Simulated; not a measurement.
**MgPd: stress in a strained cell**

MgPd is deformed so: equal xx and yy strain of -2 %. What stress and forces result, by LAPW, PAW and all-electron datasets made for the crystal?

Computed with an electronic-structure code (DFT PBEsol, scalar-relativistic, unless a step's input says otherwise).

### 1 The structure to begin with

The structure is cubic, space group Pm-3m (No. 221). Conventional cell: a = 3.160 Å, b = 3.160 Å, c = 3.160 Å, α = 90.00°, β = 90.00°, γ = 90.00°. Mg (site symmetry m-3m) is surrounded by 8 Pd at 2.74 Å. Pd (site symmetry m-3m) has 8 Mg at 2.74 Å as nearest neighbours.

As a file:

```cif
data_structure
_symmetry_space_group_name_H-M 'Pm-3m'
_symmetry_Int_Tables_number 221
_cell_length_a 3.1600
_cell_length_b 3.1600
_cell_length_c 3.1600
_cell_angle_alpha 90.000
_cell_angle_beta 90.000
_cell_angle_gamma 90.000
_cell_volume 31.55
loop_
_atom_site_label
_atom_site_type_symbol
_atom_site_symmetry_multiplicity
_atom_site_Wyckoff_symbol
_atom_site_fract_x
_atom_site_fract_y
_atom_site_fract_z
_atom_site_occupancy
Mg1 Mg 1 a 0.00000 0.00000 0.00000 1
Pd1 Pd 1 b 0.50000 0.50000 0.50000 1
```

The file gives the conventional cell by its symmetry; the runs use the cell typed in the input.

Atoms are numbered in the order of the input: Mg1, Pd2.

### 2 The deformed structure

Space group Pm-3m before, P4/mmm after.

### 3 LAPW, all electrons

The input, input.yaml:

```yaml
crystal:
  lattice:
    - [3.0968, 0.0, 0.0]
    - [0.0, 3.0968, 0.0]
    - [0.0, 0.0, 3.16]
  atoms:
    - { symbol: Mg, position: [0.0, 0.0, 0.0] }
    - { symbol: Pd, position: [0.5, 0.5, 0.5] }
kpoints:
  mp_grid: { grid: [12, 12, 12] }
  band_path:
    path:
      - [0.0, 0.0, 0.0]
      - [0.0, 0.5, 0.0]
      - [0.5, 0.5, 0.0]
      - [0.0, 0.0, 0.0]
      - [0.0, 0.0, 0.5]
      - [0.0, 0.5, 0.5]
      - [0.5, 0.5, 0.5]
      - [0.0, 0.0, 0.5]
      - [0.0, 0.5, 0.0]
    npoints: 5
scf:
  occupations: { method: fermi_dirac, width: 0.03 }
hamiltonian:
  xc: pbesol
  pseudopotentials: { kind: all_electron, lapw: { basis_error: 0.001 } }
output:
  forces: true
  stress: true
  eigenvalues: true
```

The run is started by

```
$ dft run input.yaml --threads 1 --pin off --max-ram 3072MiB --backend cpu --events-out ev --progress --plain --runs-dir out
```

Output (excerpt; [...] marks lines left out):

```text
LAPW: plane waves up to 7.697 Å⁻¹, error target 1.0e-3 eV per atom; small_component_spin mean_spin; Mg in spheres of 1.219 Å, 10 of its electrons in bands, Dirac shells []; Pd in spheres of 1.481 Å, 18 of its electrons in bands, Dirac shells []
[...]
Pseudopotentials: kind: all_electron
Pseudopotential: Mg, LAPW, valence charge 10, Koelling and Harmon's equation, gaussian nucleus
Pseudopotential: Pd, LAPW, valence charge 18, Koelling and Harmon's equation, gaussian nucleus
Functional definition: PBEsol
[...]
Crystal: 2 atoms, lattice volume = 30.305 Å³
Basis set: ecut = 225.70150881503108 eV, 251 PW (Γ), exchange–correlation at level 2
Bands: 18, of which v1, the nominal top of the filled ones, is band 14 counted from 1 (13 counted from 0)
Symmetry: 16 space group operations
Space group: P4/mmm (ITA 123), of the structure as read, at distance tolerance 3.1e-5 Å
k-points: 196 of 1728
[...]
SCF iter   1: F=—  HF=-142683.675304 eV  |F-HF|=—  |Δ(HF+E_count)|=         —  Δρ=5.69e-2  dr2=1.17e0  ethr=4.15e-3  ⟨swp⟩=2.0  Hψ=24999  notcnv=0
[...]
the basis was enlarged: its passes take 314.4 KiB over the memory plan, 1 of 1 planned eigensolver slots
[...]
SCF iter   8: F=-142681.535713 eV  HF=-142681.535713 eV  |F-HF|=2.29e-8  |Δ(HF+E_count)|=   2.04e-7  Δρ=3.75e-6  dr2=6.27e-9  ethr=7.16e-10  ⟨swp⟩=2.0  Hψ=9794  notcnv=0
[...]
NSCF: frozen V_eff on 41 k-points
SCF converged after 8 iterations
Free energy (F): -142681.535713 eV
[...]
E sigma→0 (E₀):  -142681.534280 eV
Entropy (-TS):   -0.002865 eV (-1.433 meV/atom)
Fermi energy:    14.870653 eV
[...]
--- Forces (eV/Å), atoms counted from 1 ---
  atom   1  Mg     0.00000000     0.00000000     0.00000000
  atom   2  Pd    -0.00000000    -0.00000000     0.00000000
[...]
--- Stress (GPa, compression-positive) ---
        2.749479      -0.000000      -0.000000
       -0.000000       2.749479      -0.000000
       -0.000000      -0.000000       2.046064
  P = ⅓ Tr σ = 2.5150 GPa (25.150 kbar)
--- Band table (eV; the first three rows and the last of 196) ---
  k-point 0: bands = ["-69.5679", "-59.6865", "-35.3200", "-35.3076", "-35.3076", "-26.6307", "-26.6307", "-26.6287", "7.0125", "10.6197", "10.6338", "12.7403", "12.7403", "12.8151", "21.6811", "22.3024", "22.3024", "24.8376"]
[...]
```

Run time: 21 s. Hardware: 1 thread of Arm Neoverse V2, shared host; peak memory 0.52 GiB.

Read from it: pressure 2.52 GPa; no gap.

### 4 PAW on the default files

The input, input.yaml:

```yaml
crystal:
  lattice:
    - [3.0968, 0.0, 0.0]
    - [0.0, 3.0968, 0.0]
    - [0.0, 0.0, 3.16]
  atoms:
    - { symbol: Mg, position: [0.0, 0.0, 0.0] }
    - { symbol: Pd, position: [0.5, 0.5, 0.5] }
kpoints:
  mp_grid: { grid: [12, 12, 12] }
scf:
  occupations: { method: fermi_dirac, width: 0.03 }
hamiltonian:
  xc: pbesol
  pseudopotentials: { kind: paw }
output:
  forces: true
  stress: true
  eigenvalues: true
  efg: { contact_densities: true }
```

The run is started by

```
$ dft run input.yaml --threads 1 --pin off --max-ram 3072MiB --backend cpu --events-out ev --progress --plain --runs-dir out
```

Output (excerpt; [...] marks lines left out):

```text
Pd: output.efg is read without spin–orbit coupling, which moves field gradients at and beside such atoms by some per cent and up to a factor of two; PAW files take it under magnetization.noncollinear and magnetization.spin_orbit
[...]
Pseudopotentials: kind: paw
Pseudopotential: Mg, paw, valence charge 10, recommended cutoff 420 eV (normal)
Pseudopotential: Pd, paw, valence charge 18, recommended cutoff 420 eV (normal)
Functional definition: PBEsol
[...]
Crystal: 2 atoms, lattice volume = 30.305 Å³
Basis set: ecut = 420 eV, 603 PW (Γ), exchange–correlation on 48×48×48 points (8 copies of the dense FFT grid, shifted against one another)
Bands: 18, of which v1, the nominal top of the filled ones, is band 14 counted from 1 (13 counted from 0)
Symmetry: 16 space group operations
Space group: P4/mmm (ITA 123), of the structure as read, at distance tolerance 3.1e-5 Å
k-points: 196 of 1728
[...]
  atom   1  Mg    -0.00000000     0.00000000     0.00000000
  atom   2  Pd     0.00000000    -0.00000000    -0.00000000
[...]
--- Stress (GPa, compression-positive) ---
        2.769359      -0.000000      -0.000000
       -0.000000       2.769359      -0.000000
       -0.000000      -0.000000       2.061500
  P = ⅓ Tr σ = 2.5334 GPa (25.334 kbar)
--- PAW observables at the nuclei: V_zz in 10²¹ V/m², potentials from the cell's mean, atoms counted from 1 ---
  atom   1  Mg V_zz =    -0.081698   η = 0.0000   by run symmetry: allowed
            electrostatic potential = -1109.097844 V   contact ρ = 7765.567857 e/Å³
  atom   2  Pd V_zz =    +0.885871   η = 0.0000   by run symmetry: allowed
            electrostatic potential = -7248.559629 V   contact ρ = 864353.658773 e/Å³
--- Band table (eV; the first three rows and the last of 196) ---
  k-point 0: bands = ["-70.2048", "-60.2784", "-35.9529", "-35.9402", "-35.9402", "-27.2161", "-27.2161", "-27.2140", "6.3863", "9.9967", "10.0106", "12.1150", "12.1150", "12.1899", "21.0574", "21.6787", "21.6787", "24.2247"]
[...]
```

Wall time 4.9 s (1 thread of Arm Neoverse V2, shared host); peak memory 0.39 GiB.

In short: pressure 2.53 GPa; no gap; Vzz Mg1 -0.08 (η = 0.00), Pd2 0.89 (η = 0.00) (10²¹ V/m²).

### 5 Datasets made for this crystal

Edit input.yaml of step 4 so:

```diff
@@ -14,3 +14,3 @@
   xc: pbesol
-  pseudopotentials: { kind: paw }
+  pseudopotentials: { kind: all_electron, datasets: crystal }
 output:
```

The run is started by

```
$ dft run input.yaml --threads 1 --pin off --max-ram 3072MiB --backend cpu --events-out ev --progress --plain --runs-dir out
```

Output (excerpt; [...] marks lines left out):

```text
[...]
Pd: output.efg is read without spin–orbit coupling, which moves field gradients at and beside such atoms by some per cent and up to a factor of two; PAW files take it under magnetization.noncollinear and magnetization.spin_orbit
[...]
Pseudopotentials: kind: all_electron
Pseudopotential: Mg, paw, valence charge 10, recommended cutoff 260 eV (normal), Koelling and Harmon's equation, gaussian nucleus
Pseudopotential: Pd, paw, valence charge 18, recommended cutoff 260 eV (normal), Koelling and Harmon's equation, gaussian nucleus
Functional definition: PBEsol
[...]
Crystal: 2 atoms, lattice volume = 30.305 Å³
Basis set: ecut = 260 eV, 265 PW (Γ), exchange–correlation on 36×36×36 points (8 copies of the dense FFT grid, shifted against one another)
Bands: 10, of which v1, the nominal top of the filled ones, is band 6 counted from 1 (5 counted from 0)
Symmetry: 16 space group operations
[...]
--- Forces (eV/Å), atoms counted from 1 ---
  atom   1  Mg    -0.00000000     0.00000000     0.00000000
  atom   2  Pd    -0.00000000    -0.00000000    -0.00000000
[...]
--- Stress (GPa, compression-positive) ---
        2.749668      -0.000000      -0.000000
       -0.000000       2.749668      -0.000000
       -0.000000      -0.000000       2.046121
  P = ⅓ Tr σ = 2.5152 GPa (25.152 kbar)
  It holds what live shells' own plane waves past their cutoff add
--- PAW observables at the nuclei: V_zz in 10²¹ V/m², potentials from the cell's mean, atoms counted from 1 ---
  atom   1  Mg V_zz =    -0.087846   η = 0.0000   by run symmetry: allowed
            electrostatic potential = -1108.064973 V   contact ρ = 7769.869504 e/Å³
  atom   2  Pd V_zz =    +0.868936   η = 0.0000   by run symmetry: allowed
            electrostatic potential = -7246.754921 V   contact ρ = 864355.794777 e/Å³
--- Band table (eV; the first three rows and the last of 196) ---
  k-point 0: bands = ["7.0125", "10.6197", "10.6337", "12.7400", "12.7400", "12.8148", "21.6811", "22.3024"]
[...]
```

Run time: 10 s. Hardware: 1 thread of Arm Neoverse V2, shared host; peak memory 0.52 GiB.

In short: pressure 2.52 GPa; no gap; Vzz Mg1 -0.09 (η = 0.00), Pd2 0.87 (η = 0.00) (10²¹ V/m²).

### 6 Side by side

Stress (GPa, compression positive):

```csv
method,xx,yy,zz,yz,xz,xy
LAPW,2.75,2.75,2.05,0.00,0.00,0.00
PAW,2.77,2.77,2.06,0.00,0.00,0.00
crystal datasets,2.75,2.75,2.05,0.00,0.00,0.00
```

| method | pressure (GPa) | Vzz Mg1 (10²¹ V/m²) | Vzz Pd2 (10²¹ V/m²) | SCF cycles, all passes |
| --- | --- | --- | --- | --- |
| LAPW | 2.52 | – | – | 8 |
| PAW | 2.53 | -0.08 | 0.89 | 6 |
| crystal datasets | 2.52 | -0.09 | 0.87 | 8 |

### 7 Summary of results

| quantity | value |
| --- | --- |
| pressure | LAPW 2.52, PAW 2.53, crystal datasets 2.52 GPa |
| largest shear or deviatoric stress (LAPW) | 0.47 GPa |

What this shows: The largest part of the stress beyond the pressure is 0.47 GPa in size, in the zz component; the atoms are carried along and not relaxed. No run of the undeformed cell stands beside it, so the pressure holds what the given cell had before the change. PAW: stress within 0.02 GPa of LAPW. Crystal datasets: stress within 0.01 GPa of LAPW.
